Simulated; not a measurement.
# Zn2SiN: a trial structure relaxed, part 2 of 3

The task: take a trial cell of Zn2SiN to zero force and stress.

DFT PBE, scalar-relativistic, plane waves, PAW. The steps go on from the part before.

### Step 4. A loose first relaxation

input.yaml reads:

```yaml
crystal:
  lattice:
    - [3.5583102, 0.0, 0.0]
    - [0.0, 3.5583102, 0.0]
    - [0.0, 0.0, 5.00269974]
  atoms:
    - { symbol: Zn, position: [0.5, 0.0, 0.76768488] }
    - { symbol: Zn, position: [0.0, 0.5, 0.23231512] }
    - { symbol: Si, position: [0.5, 0.5, 0.0] }
    - { symbol: "N", position: [0.0, 0.0, 0.5] }
basis:
  ecutwfc: 420
kpoints:
  mp_grid: { grid: [6, 6, 4] }
hamiltonian:
  xc: pbe
scf:
  occupations: { method: gaussian, width: 0.1 }
  lower_state_search: "off"
output:
  forces: true
  stress: true
  eigenvalues: true
relax:
  adjacent_minimum: "off"
  f_tol: 0.04
  max_steps: 70
  cell: { stress_tol: 0.4 }
```

Command:

```bash
$ dft run input.yaml --threads 1 --pin off --max-ram 2560MiB --backend cpu --events-out ev --progress --plain --runs-dir out
```

Standard output:

```text
Warning: RAYON_NUM_THREADS=1 ignored (pool sized by the plan → 1); use --threads N
Engine: dft, x86_64-unknown-linux-gnu
Pseudopotentials: kind: paw
Pseudopotential: Zn, paw, valence charge 12, recommended cutoff 420 eV (normal), Zn.paw
Pseudopotential: Si, paw, valence charge 4, recommended cutoff 420 eV (normal), Si.paw
Pseudopotential: N, paw, valence charge 5, recommended cutoff 420 eV (normal), N.paw
Functional definition: PBE
  parameter kappa = 0.804
  parameter beta = 0.06672455060314922
  exchange = pbe_x(kappa = kappa, mu = beta*pi^2/3)
  correlation = pbe_c(beta = beta)
Crystal: 4 atoms, lattice volume = 63.342 Å³
Basis set: ecut = 420 eV, 1245 PW (Γ), exchange–correlation on 48×48×72 points (8 copies of the dense FFT grid, shifted against one another)
Bands: 21, of which v1, the nominal top of the filled ones, is band 17 counted from 1 (16 counted from 0)
Symmetry: 8 space group operations
Space group: P-4m2 (ITA 115), of the structure as read, at distance tolerance 4.0e-5 Å
k-points: 30 of 144 (time reversal used)
Non-local potential: Zn, projectors of the file, l = 0: 2, l = 1: 2, l = 2: 3, l = 3: 1
Non-local potential: Si, projectors of the file, l = 0: 2, l = 1: 2, l = 2: 2
Non-local potential: N, projectors of the file, l = 0: 2, l = 1: 2, l = 2: 1
PAW form: soft (Blöchl's): semilocal exchange-correlation on the pseudo side does not see the compensation charge
PAW one-centre angular grid: Zn, 590 points (default); XC on 64 Gauss nodes
PAW one-centre angular grid: Si, 110 points (default); XC on 64 Gauss nodes
PAW one-centre angular grid: N, 110 points (default); XC on 64 Gauss nodes
Initial density: superposition of atomic densities (neutral atoms: chi_scale 0, normalization atom), corrected by the library's trained network
Initial wavefunctions: pseudopotential atomic-orbital guess
Functional: x = pbe(κ = 0.804, μ = 0.2195149727645171), c = pbe(β = 0.06672455060314922)
SCF iter   1: F=—  HF=-7653.127154 eV  |F-HF|=—  |Δ(HF+E_count)|=         —  Δρ=8.98e-3  dr2=1.14e-1  ethr=1.77e-3  ⟨swp⟩=6.0  Hψ=3347  notcnv=0
preconditioner: auto → none  [insulator: Δε(μ)=0.142 eV  Ē_g=10.144 eV  σ=0.100 eV  W_gap=0.65  n_scr=14 (ndim 8)  ℏωp=26.8 eV  f_vac=0.000  D(μ)=1.67/eV (n_scr^D=14)  ε∞_Penn≈8.0]
SCF iter   2: F=—  HF=-7653.113207 eV  |F-HF|=—  |Δ(HF+E_count)|=   1.39e-2  Δρ=2.43e-3  dr2=6.03e-3  ethr=3.45e-4  ⟨swp⟩=1.7  Hψ=901  notcnv=0  defer=1
SCF iter   3: F=—  HF=-7653.112457 eV  |F-HF|=—  |Δ(HF+E_count)|=   7.50e-4  Δρ=1.10e-3  dr2=5.91e-4  ethr=1.83e-5  ⟨swp⟩=2.6  Hψ=1114  notcnv=0  defer=1
SCF iter   4: F=—  HF=-7653.112373 eV  |F-HF|=—  |Δ(HF+E_count)|=   8.40e-5  Δρ=2.24e-4  dr2=2.50e-5  ethr=1.79e-6  ⟨swp⟩=2.0  Hψ=927  notcnv=0  defer=1
SCF iter   5: F=—  HF=-7653.112371 eV  |F-HF|=—  |Δ(HF+E_count)|=   2.74e-6  Δρ=7.57e-5  dr2=2.30e-6  ethr=7.58e-8  ⟨swp⟩=2.0  Hψ=1062  notcnv=0  defer=1
SCF iter   6: F=-7653.112372 eV  HF=-7653.112372 eV  |F-HF|=8.50e-8  |Δ(HF+E_count)|=   1.67e-6  Δρ=1.46e-5  dr2=6.11e-8  ethr=3.03e-10  ⟨swp⟩=5.0  Hψ=2937  notcnv=0
SCF 1 converged in 6 iterations: F = -7653.112372 eV  dr2 = 6.11e-8
relax step   1: F+E_penalty+E_count = -7653.11237229 eV  Δ(F+E_penalty+E_count) = +0.000e0 eV  max|allowed force component| = 5.381e0 eV/Å  Δτ_max = 0.0000 Å  P = +10.381 GPa  Ω = 63.342 Å³  (6 SCF iters, dr2 threshold 1.00e-7 eV, accepted)
Crystal: 4 atoms, lattice volume = 63.934 Å³
Initial density: handed on by an earlier stage of this run
Initial wavefunctions: those handed on with the density
iter 1 solved again at ethr=1.82e-3 eV; its pass at ethr=3.10e-3 eV (dr2=6.01e-1 eV) is discarded
SCF iter   1: F=—  HF=-7654.913932 eV  |F-HF|=—  |Δ(HF+E_count)|=         —  Δρ=2.49e-2  dr2=6.01e-1  ethr=1.82e-3  ⟨swp⟩=1.0  Hψ=3787  notcnv=0
preconditioner: auto → Kerker (q_TF=auto, 2.444 Å⁻¹)  [metal: Δε(μ)=0.037 eV  Ē_g=10.288 eV  σ=0.100 eV  W_gap=0.20  n_scr=14 (ndim 8)  ℏωp=26.7 eV  f_vac=0.000  D(μ)=2.56/eV (n_scr^D=20)]
SCF iter   2: F=—  HF=-7654.841509 eV  |F-HF|=—  |Δ(HF+E_count)|=   7.24e-2  Δρ=1.22e-2  dr2=1.76e-1  ethr=1.82e-3  ⟨swp⟩=2.0  Hψ=756  notcnv=0
SCF iter   3: F=—  HF=-7654.816929 eV  |F-HF|=—  |Δ(HF+E_count)|=   2.46e-2  Δρ=5.60e-3  dr2=2.46e-2  ethr=5.32e-4  ⟨swp⟩=3.0  Hψ=1349  notcnv=0  defer=11
SCF iter   4: F=—  HF=-7654.808772 eV  |F-HF|=—  |Δ(HF+E_count)|=   8.16e-3  Δρ=1.65e-3  dr2=1.88e-3  ethr=7.45e-5  ⟨swp⟩=2.0  Hψ=1152  notcnv=0  defer=11
SCF iter   5: F=—  HF=-7654.808652 eV  |F-HF|=—  |Δ(HF+E_count)|=   1.20e-4  Δρ=3.56e-4  dr2=7.48e-5  ethr=5.71e-6  ⟨swp⟩=2.1  Hψ=1072  notcnv=0  defer=11
SCF iter   6: F=—  HF=-7654.808618 eV  |F-HF|=—  |Δ(HF+E_count)|=   3.38e-5  Δρ=9.02e-5  dr2=5.82e-6  ethr=2.27e-7  ⟨swp⟩=2.4  Hψ=1101  notcnv=0  defer=11
SCF iter   7: F=—  HF=-7654.808621 eV  |F-HF|=—  |Δ(HF+E_count)|=   3.43e-6  Δρ=2.62e-5  dr2=8.33e-7  ethr=1.76e-8  ⟨swp⟩=2.7  Hψ=1107  notcnv=0  defer=11
SCF iter   8: F=-7654.808622 eV  HF=-7654.808622 eV  |F-HF|=1.18e-8  |Δ(HF+E_count)|=   1.40e-7  Δρ=7.62e-6  dr2=5.77e-8  ethr=1.21e-9  ⟨swp⟩=7.0  Hψ=2964  notcnv=0
SCF 2 converged in 8 iterations: F = -7654.808622 eV  dr2 = 5.77e-8
relax step   2: F+E_penalty+E_count = -7654.80862162 eV  Δ(F+E_penalty+E_count) = -1.696e0 eV  max|allowed force component| = 3.212e0 eV/Å  Δτ_max = 0.1954 Å  P = +2.478 GPa  Ω = 63.934 Å³  energy of the carried Pulay correction = -7.482e-4 eV  (8 SCF iters, dr2 threshold 4.00e-7 eV, accepted)
Crystal: 4 atoms, lattice volume = 62.747 Å³
Basis set: ecut = 420 eV, 1237 PW (Γ), exchange–correlation on 48×48×72 points (8 copies of the dense FFT grid, shifted against one another)
iter 1 solved again at ethr=1.80e-3 eV; its pass at ethr=3.10e-3 eV (dr2=5.93e-1 eV) is discarded
SCF iter   1: F=—  HF=-7655.869387 eV  |F-HF|=—  |Δ(HF+E_count)|=         —  Δρ=2.49e-2  dr2=5.93e-1  ethr=1.80e-3  ⟨swp⟩=1.0  Hψ=3780  notcnv=0
preconditioner: auto → Kerker (q_TF=auto, 2.451 Å⁻¹)  [metal: Δε(μ)=0.075 eV  Ē_g=10.280 eV  σ=0.100 eV  W_gap=0.40  n_scr=14 (ndim 8)  ℏωp=26.9 eV  f_vac=0.000  D(μ)=1.66/eV (n_scr^D=14)]
SCF iter   2: F=—  HF=-7655.795313 eV  |F-HF|=—  |Δ(HF+E_count)|=   7.41e-2  Δρ=1.14e-2  dr2=1.57e-1  ethr=1.80e-3  ⟨swp⟩=2.0  Hψ=751  notcnv=0
preconditioner: auto → none  [insulator: Δε(μ)=0.098 eV  Ē_g=10.155 eV  σ=0.100 eV  W_gap=0.51  n_scr=14 (ndim 8)  ℏωp=26.9 eV  f_vac=0.000  D(μ)=1.82/eV (n_scr^D=14)  ε∞_Penn≈8.0]
SCF iter   3: F=—  HF=-7655.773394 eV  |F-HF|=—  |Δ(HF+E_count)|=   2.19e-2  Δρ=4.67e-3  dr2=8.63e-3  ethr=4.76e-4  ⟨swp⟩=3.0  Hψ=1376  notcnv=0  defer=10
SCF iter   4: F=—  HF=-7655.768621 eV  |F-HF|=—  |Δ(HF+E_count)|=   4.77e-3  Δρ=1.31e-3  dr2=5.08e-4  ethr=2.61e-5  ⟨swp⟩=2.0  Hψ=1159  notcnv=0  defer=10
SCF iter   5: F=—  HF=-7655.768783 eV  |F-HF|=—  |Δ(HF+E_count)|=   1.62e-4  Δρ=2.72e-4  dr2=8.75e-5  ethr=1.54e-6  ⟨swp⟩=2.0  Hψ=1063  notcnv=0  defer=10
SCF iter   6: F=—  HF=-7655.768761 eV  |F-HF|=—  |Δ(HF+E_count)|=   2.25e-5  Δρ=8.57e-5  dr2=3.85e-6  ethr=2.65e-7  ⟨swp⟩=2.4  Hψ=1068  notcnv=0  defer=10
SCF iter   7: F=-7655.768760 eV  HF=-7655.768760 eV  |F-HF|=1.76e-7  |Δ(HF+E_count)|=   2.53e-7  Δρ=1.81e-5  dr2=2.65e-7  ethr=1.21e-9  ⟨swp⟩=7.8  Hψ=3509  notcnv=0
SCF 3 converged in 7 iterations: F = -7655.768760 eV  dr2 = 2.65e-7
relax step   3: F+E_penalty+E_count = -7655.76876012 eV  Δ(F+E_penalty+E_count) = -9.601e-1 eV  max|allowed force component| = 1.205e0 eV/Å  Δτ_max = 0.1948 Å  P = +1.696 GPa  Ω = 62.747 Å³  energy of the carried Pulay correction = +7.599e-4 eV  (7 SCF iters, dr2 threshold 4.00e-7 eV, accepted)
[... from here on, the SCF cycles and remarks between the steps are left out ...]
relax step   4: F+E_penalty+E_count = -7656.04733393 eV  Δ(F+E_penalty+E_count) = -2.786e-1 eV  max|allowed force component| = 1.945e-1 eV/Å  Δτ_max = 0.1173 Å  P = +2.245 GPa  Ω = 62.981 Å³  energy of the carried Pulay correction = +4.595e-4 eV  (7 SCF iters, dr2 threshold 4.00e-7 eV, accepted)
relax step   5: F+E_penalty+E_count = -7656.10642893 eV  Δ(F+E_penalty+E_count) = -5.909e-2 eV  max|allowed force component| = 1.415e-1 eV/Å  Δτ_max = 0.0002 Å  P = -1.634 GPa  Ω = 65.638 Å³  energy of the carried Pulay correction = -2.866e-3 eV  (6 SCF iters, dr2 threshold 4.00e-7 eV, accepted)
relax step   6: F+E_penalty+E_count = -7656.14161227 eV  Δ(F+E_penalty+E_count) = -3.518e-2 eV  max|allowed force component| = 2.431e-1 eV/Å  Δτ_max = 0.0035 Å  P = -0.802 GPa  Ω = 64.849 Å³  energy of the carried Pulay correction = -1.892e-3 eV  (7 SCF iters, dr2 threshold 4.00e-7 eV, accepted)
relax step   7: F+E_penalty+E_count = -7656.16308667 eV  Δ(F+E_penalty+E_count) = -2.147e-2 eV  max|allowed force component| = 3.081e-2 eV/Å  Δτ_max = 0.0309 Å  P = -0.480 GPa  Ω = 63.815 Å³  energy of the carried Pulay correction = -5.987e-4 eV  (7 SCF iters, dr2 threshold 4.00e-7 eV, accepted)
relax step   8: F+E_penalty+E_count = -7656.16482156 eV  Δ(F+E_penalty+E_count) = -1.735e-3 eV  max|allowed force component| = 7.350e-3 eV/Å  Δτ_max = 0.0065 Å  P = +0.155 GPa  Ω = 63.229 Å³  energy of the carried Pulay correction = +1.437e-4 eV  (6 SCF iters, dr2 threshold 4.00e-7 eV, accepted)
relax step   9: F+E_penalty+E_count = -7656.19767094 eV  Δ(F+E_penalty+E_count) = -3.285e-2 eV  max|allowed force component| = 3.272e-3 eV/Å  Δτ_max = 0.0000 Å  P = +0.759 GPa  Ω = 63.229 Å³  stress off target by 2.01e0 GPa  SCF on the basis re-selected at this cell (its energy is not comparable with the rows above)  (7 SCF iters)
relax step  10: F+E_penalty+E_count = -7656.21142343 eV  Δ(F+E_penalty+E_count) = -1.375e-2 eV  max|allowed force component| = 1.338e-2 eV/Å  Δτ_max = 0.0078 Å  P = +0.165 GPa  Ω = 63.217 Å³  energy of the carried Pulay correction = +7.876e-5 eV  (7 SCF iters, dr2 threshold 4.00e-7 eV, accepted)
relax step  11: F+E_penalty+E_count = -7656.22331289 eV  Δ(F+E_penalty+E_count) = -1.189e-2 eV  max|allowed force component| = 4.048e-2 eV/Å  Δτ_max = 0.0167 Å  P = -0.182 GPa  Ω = 62.571 Å³  energy of the carried Pulay correction = +1.122e-3 eV  (7 SCF iters, dr2 threshold 4.00e-7 eV, accepted)
relax step  12: F+E_penalty+E_count = -7656.25286984 eV  Δ(F+E_penalty+E_count) = -2.956e-2 eV  max|allowed force component| = 2.498e-2 eV/Å  Δτ_max = 0.0240 Å  P = -0.552 GPa  Ω = 61.360 Å³  energy of the carried Pulay correction = +3.045e-3 eV  (8 SCF iters, dr2 threshold 4.00e-7 eV, accepted)
relax step  13: F+E_penalty+E_count = -7656.28070214 eV  Δ(F+E_penalty+E_count) = -2.783e-2 eV  max|allowed force component| = 5.678e-2 eV/Å  Δτ_max = 0.0346 Å  P = -0.325 GPa  Ω = 58.969 Å³  energy of the carried Pulay correction = +6.873e-3 eV  (8 SCF iters, dr2 threshold 4.00e-7 eV, accepted)
relax step  14: F+E_penalty+E_count = -7656.28052739 eV  Δ(F+E_penalty+E_count) = +1.748e-4 eV  max|allowed force component| = 3.076e-2 eV/Å  Δτ_max = 0.0070 Å  P = +0.070 GPa  Ω = 59.183 Å³  energy of the carried Pulay correction = +6.512e-3 eV  (7 SCF iters, dr2 threshold 4.00e-7 eV, accepted)
relax step  15: F+E_penalty+E_count = -7656.28142765 eV  Δ(F+E_penalty+E_count) = -9.003e-4 eV  max|allowed force component| = 9.967e-3 eV/Å  Δτ_max = 0.0040 Å  P = -0.081 GPa  Ω = 58.968 Å³  energy of the carried Pulay correction = +6.868e-3 eV  (6 SCF iters, dr2 threshold 4.00e-7 eV, accepted)
relax step  16: F+E_penalty+E_count = -7656.29356436 eV  Δ(F+E_penalty+E_count) = -1.214e-2 eV  max|allowed force component| = 9.306e-3 eV/Å  Δτ_max = 0.0000 Å  P = +0.151 GPa  Ω = 58.968 Å³  stress off target by 5.94e-1 GPa  SCF on the basis re-selected at this cell (its energy is not comparable with the rows above)  (7 SCF iters)
relax step  17: F+E_penalty+E_count = -7656.29384784 eV  Δ(F+E_penalty+E_count) = -2.835e-4 eV  max|allowed force component| = 2.007e-2 eV/Å  Δτ_max = 0.0024 Å  P = -0.094 GPa  Ω = 59.047 Å³  energy of the carried Pulay correction = -1.193e-4 eV  (6 SCF iters, dr2 threshold 4.00e-7 eV, accepted)
iter 1 solved again at ethr=1.18e-7 eV; its pass at ethr=3.10e-3 eV (dr2=3.89e-5 eV) is discarded
SCF iter   1: F=—  HF=-7656.293869 eV  |F-HF|=—  |Δ(HF+E_count)|=         —  Δρ=1.86e-4  dr2=4.45e-7  ethr=1.18e-7  ⟨swp⟩=3.0  Hψ=4737  notcnv=0
preconditioner: auto → Kerker (q_TF=auto, 2.476 Å⁻¹)  [metal: Δε(μ)=0.070 eV  Ē_g=10.000 eV  σ=0.100 eV  W_gap=0.34  n_scr=16 (ndim 8)  ℏωp=27.8 eV  f_vac=0.000  D(μ)=2.01/eV (n_scr^D=16)]
SCF iter   2: F=—  HF=-7656.293958 eV  |F-HF|=—  |Δ(HF+E_count)|=   8.91e-5  Δρ=9.42e-5  dr2=1.21e-7  ethr=1.35e-9  ⟨swp⟩=2.1  Hψ=1036  notcnv=0
SCF iter   3: F=—  HF=-7656.294001 eV  |F-HF|=—  |Δ(HF+E_count)|=   4.25e-5  Δρ=3.19e-6  dr2=1.31e-9  ethr=3.68e-10  ⟨swp⟩=1.0  Hψ=630  notcnv=0
iter 4 did not close the SCF: its close was put off for the readings that it lacked (scf_convergence_deferred on its scf_iter line)
SCF iter   4: F=-7656.294001 eV  HF=-7656.294001 eV  |F-HF|=1.22e-10  |Δ(HF+E_count)|=   3.06e-8  Δρ=1.19e-6  dr2=4.64e-10  ethr=3.97e-12  ⟨swp⟩=2.0  Hψ=1116  notcnv=0
iter 5 did not close the SCF: its close was put off for the readings that it lacked (scf_convergence_deferred on its scf_iter line)
SCF iter   5: F=-7656.294001 eV  HF=-7656.294001 eV  |F-HF|=1.16e-10  |Δ(HF+E_count)|=  1.91e-10  Δρ=4.36e-7  dr2=1.03e-10  ethr=1.41e-12  ⟨swp⟩=2.1  Hψ=946  notcnv=0
SCF iter   6: F=-7656.294001 eV  HF=-7656.294001 eV  |F-HF|=3.64e-12  |Δ(HF+E_count)|=  1.28e-10  Δρ=1.28e-7  dr2=1.63e-11  ethr=1.00e-12  ⟨swp⟩=2.1  Hψ=1869  notcnv=0
SCF 18 converged in 6 iterations: F = -7656.294001 eV  dr2 = 1.63e-11
relax step  18: F+E_penalty+E_count = -7656.29400077 eV  Δ(F+E_penalty+E_count) = -1.529e-4 eV  max|allowed force component| = 2.011e-2 eV/Å  Δτ_max = 0.0000 Å  P = -0.092 GPa  Ω = 59.047 Å³  stress off target by 1.63e-1 GPa  SCF on the basis re-selected at this cell (its energy is not comparable with the rows above)  (6 SCF iters)
basis re-selected at this cell: Δ(F+E_penalty+E_count) = -1.529e-4 eV, ΔP = +0.002 GPa vs the last step (what re-selecting the basis moved, of the pressure what is left beyond the Pulay correction that the steps carried, after the strain that the cell walked since its last selection, with what the two solves' SCF thresholds leave and, on support functions, any second-order correction that the steps lacked; it is no measure of the basis error at this ecutwfc). This SCF's stress stands 1.63e-1 GPa from its target on what of the cell is left free (relax.cell.stress_tol is 4.00e-1 GPa) and its largest allowed force component is 2.01e-2 eV/Å (relax.f_tol is 4.00e-2 eV/Å): within both
SCF converged after 6 iterations
Free energy (F): -7656.294001 eV
Harris-Foulkes:  -7656.294001 eV  (|F-HF|=3.64e-12)
Internal energy: -7656.283967 eV  (E = F + TS)
E sigma→0 (E₀):  -7656.288984 eV
Entropy (-TS):   -0.010033 eV (-2.508 meV/atom)
Fermi energy:    7.923401 eV
--- Per-component energies (eV) ---
  E_band       = 69.666220
  E_kinetic    = 427.907154
  E_local      = -4217.576574  (includes V_loc(G=0)·N_el)
  E_nonlocal   = 1294.231063
  E_hartree    = 1797.675030
  E_xc         = -388.953239
  E_vxc        = -226.125056  (∫ρ·V_xc dr)
  E_paw        = -4288.992260  (= ΣΔE_a)
  E_vpaw       = -804.120040  (= ΣTr[D̂ρ^β])
  E_aug_tail   = -0.000605  (compensation charges beyond the density's cutoff)
  E_ewald      = -2280.574536
  E_smearing   = -0.010033  (= −TS)
  E_closure    = -0.000000  (closes the sum)
  Σ components = -7656.294001   (vs F -7656.294001, Δ=0.00e0)
--- Forces (eV/Å), atoms counted from 1 ---
  atom   1  Zn     0.00000000    -0.00000000     0.02010806
  atom   2  Zn     0.00000000    -0.00000000    -0.02010806
  atom   3  Si     0.00000000    -0.00000000     0.00000000
  atom   4  N     -0.00000000     0.00000000    -0.00000000
  max |Σ_I F_I| component: 4.02e-16 eV/Å
--- Stress (GPa, compression-positive) ---
       -0.056786       0.000000      -0.000000
        0.000000      -0.056786       0.000000
       -0.000000       0.000000      -0.163447
  P = ⅓ Tr σ = -0.0923 GPa (-0.923 kbar)
--- Band table (eV; the first three rows and the last of 30) ---
  k-point 0: bands = ["-6.7782", "-1.9104", "0.4313", "1.2086", "1.2227", "1.2227", "1.3278", "1.6427", "1.7548", "1.7548", "1.8778", "1.9138", "2.0172", "7.2951", "7.8172", "7.8172", "9.2115", "13.0624", "13.0624", "15.0045", "15.2946"]
  k-point 1: bands = ["-6.7669", "-2.0505", "0.5293", "1.1556", "1.2273", "1.2273", "1.3009", "1.5726", "1.7482", "1.7482", "1.8781", "1.9135", "2.6178", "6.0151", "7.8360", "7.8360", "10.5159", "12.9596", "12.9596", "14.0888", "15.0050"]
  k-point 2: bands = ["-6.7554", "-2.1750", "0.6106", "1.1027", "1.2320", "1.2320", "1.2940", "1.5517", "1.7414", "1.7414", "1.8785", "1.9131", "3.5473", "4.7141", "7.8548", "7.8548", "12.2711", "12.4193", "12.8624", "12.8624", "14.9910"]
  k-point 29: bands = ["-5.3380", "0.9599", "0.9599", "1.1553", "1.2247", "1.2623", "1.6084", "1.6084", "1.9884", "1.9884", "2.4703", "4.6069", "4.8867", "4.8867", "5.5295", "6.1751", "6.1751", "7.6271", "11.5176", "12.6519", "12.6519"]
--- Relaxed structure (15 steps of the walk, 15 accepted, 3 SCFs on fresh bases) ---
  F+E_penalty+E_count = -7656.29400077 eV   max|allowed force component| = 2.011e-2 eV/Å   (the final SCF, on the basis selected at the relaxed cell)
  cell:  # Å, volume = 59.0467 Å³
    - [2.9833000964677217, -6.8767029753457e-34, 4.641774508358348e-32]
    - [0.0, 2.983300096467722, 0.0]
    - [6.525963960675192e-32, 0.0, 6.634401223987062]
  atoms:
    - { symbol: Zn, position: [0.49999999999999994, -3.478781853547907e-66, 0.689915882475225] }
    - { symbol: Zn, position: [1.2036012806952903e-32, 0.49999999999999994, 0.31008411752477516] }
    - { symbol: Si, position: [0.49999999999999994, 0.49999999999999994, -4.3344683024510466e-20] }
    - { symbol: N, position: [4.2149724444809755e-33, 0.0, 0.5] }
```

Run time: 4.8 min. Hardware: 1 thread of Intel Xeon at 2.50GHz (Skylake/Cascade Lake), shared host; peak memory 0.39 GiB.

Relaxation path:

```
step  energy from step 1 (eV/cell)  largest force component (eV/Å)  pressure (GPa)  volume (Å³)
   1                        0.0000                          5.3814           10.38        63.34
   2                       -1.6962                          3.2125            2.48        63.93
   3                       -2.6564                          1.2055            1.70        62.75
   4                       -2.9350                          0.1945            2.24        62.98
   5                       -2.9941                          0.1415           -1.63        65.64
   6                       -3.0292                          0.2431           -0.80        64.85
   7                       -3.0507                          0.0308           -0.48        63.81
   8                       -3.0525                          0.0073            0.15        63.23
   9                       -3.0853                          0.0033            0.76        63.23
  10                       -3.0991                          0.0134            0.17        63.22
  11                       -3.1109                          0.0405           -0.18        62.57
  12                       -3.1405                          0.0250           -0.55        61.36
  13                       -3.1683                          0.0568           -0.33        58.97
  14                       -3.1682                          0.0308            0.07        59.18
  15                       -3.1691                          0.0100           -0.08        58.97
  16                       -3.1812                          0.0093            0.15        58.97
  17                       -3.1815                          0.0201           -0.09        59.05
  18                       -3.1816                          0.0201           -0.09        59.05
```

Step 1 is the start. Steps 9, 16, 18 each repeat the geometry before them on a plane-wave basis chosen anew, so the energy can jump there without any move.

|  | before | after | change |
| --- | --- | --- | --- |
| a (Å) | 3.558 | 2.983 | -16.2 % |
| b (Å) | 3.558 | 2.983 | -16.2 % |
| c (Å) | 5.003 | 6.634 | +32.6 % |
| volume (Å³/atom) | 15.84 | 14.76 | -6.8 % |
| shortest distance (Å) | 2.125 | 1.953 | -8.1 % |
| space group (0.01 Å) | P-4m2 | P-4m2 | same |

Forces and stress were held to the start's 8 operations: a distortion of lower symmetry was not tested.

### Step 5. Spin check on a coarse mesh

input.yaml reads:

```yaml
crystal:
  lattice:
    - [2.9833000965, 0.0, 0.0]
    - [0.0, 2.9833000965, 0.0]
    - [0.0, 0.0, 6.634401224]
  atoms:
    - { symbol: Zn, position: [0.5, 0.0, 0.6899158825] }
    - { symbol: Zn, position: [0.0, 0.5, 0.3100841175] }
    - { symbol: Si, position: [0.5, 0.5, 0.0] }
    - { symbol: "N", position: [0.0, 0.0, 0.5], spin: 1.0 }
basis:
  ecutwfc: 420
kpoints:
  mp_grid: { grid: [6, 6, 4] }
hamiltonian:
  xc: pbe
scf:
  occupations: { method: gaussian, width: 0.1 }
  lower_state_search: "off"
output:
  forces: true
  stress: true
  eigenvalues: true
  populations: true
magnetization:
  spin_polarized: true
```

Command:

```bash
$ dft run input.yaml --threads 1 --pin off --max-ram 2560MiB --backend cpu --events-out ev --progress --plain --runs-dir out
```

Standard output (excerpt; [...] marks lines left out):

```text
[...]
SCF converged after 23 iterations
Magnetization: -0.0001 μB (16.5000 up, 16.5000 down)
Absolute magnetization: 0.0001 μB (∫|ρ↑−ρ↓|, with the PAW one-centre terms)
Spin contamination: 0.0000 ħ² per cell (⟨S²⟩ above its minimum at these occupations)
[...]
  k-point 0 ↑: bands = ["-6.7781", "-1.9104", "0.4313", "1.2086", "1.2227", "1.2227", "1.3278", "1.6427", "1.7548", "1.7548", "1.8778", "1.9138", "2.0172", "7.2951", "7.8173", "7.8173", "9.2115", "13.0624", "13.0624", "15.0045", "15.2946"]
[...]
--- Löwdin populations: 4 sites ---
  site symbol       q [e]    m [muB]
     0     Zn     10.6585    -0.0000
     1     Zn     10.6585    -0.0000
     2     Si      4.8161     0.0000
     3      N      6.4537    -0.0001
  spilling = 0.012518 (of n_electrons = 33.000000)
```

It took 54 s on 1 thread of Intel Xeon at 2.50GHz (Skylake/Cascade Lake), shared host; peak memory 0.4 GiB.

By site:

```tsv
atom	Löwdin electrons
Zn1	10.66
Zn2	10.66
Si3	4.82
N4	6.45
```

The Löwdin counts miss 0.41 of the 33 electrons, which the atomic orbitals do not span, so they are no charges.

The same cell is solved with trial moments on N. The largest site moment that stays is 0.00 μB and the cell's total 0.00 μB. The workflow keeps spin only above 0.25 μB on a site, so the next run goes without spin.

(Continued in part 3 of 3.)
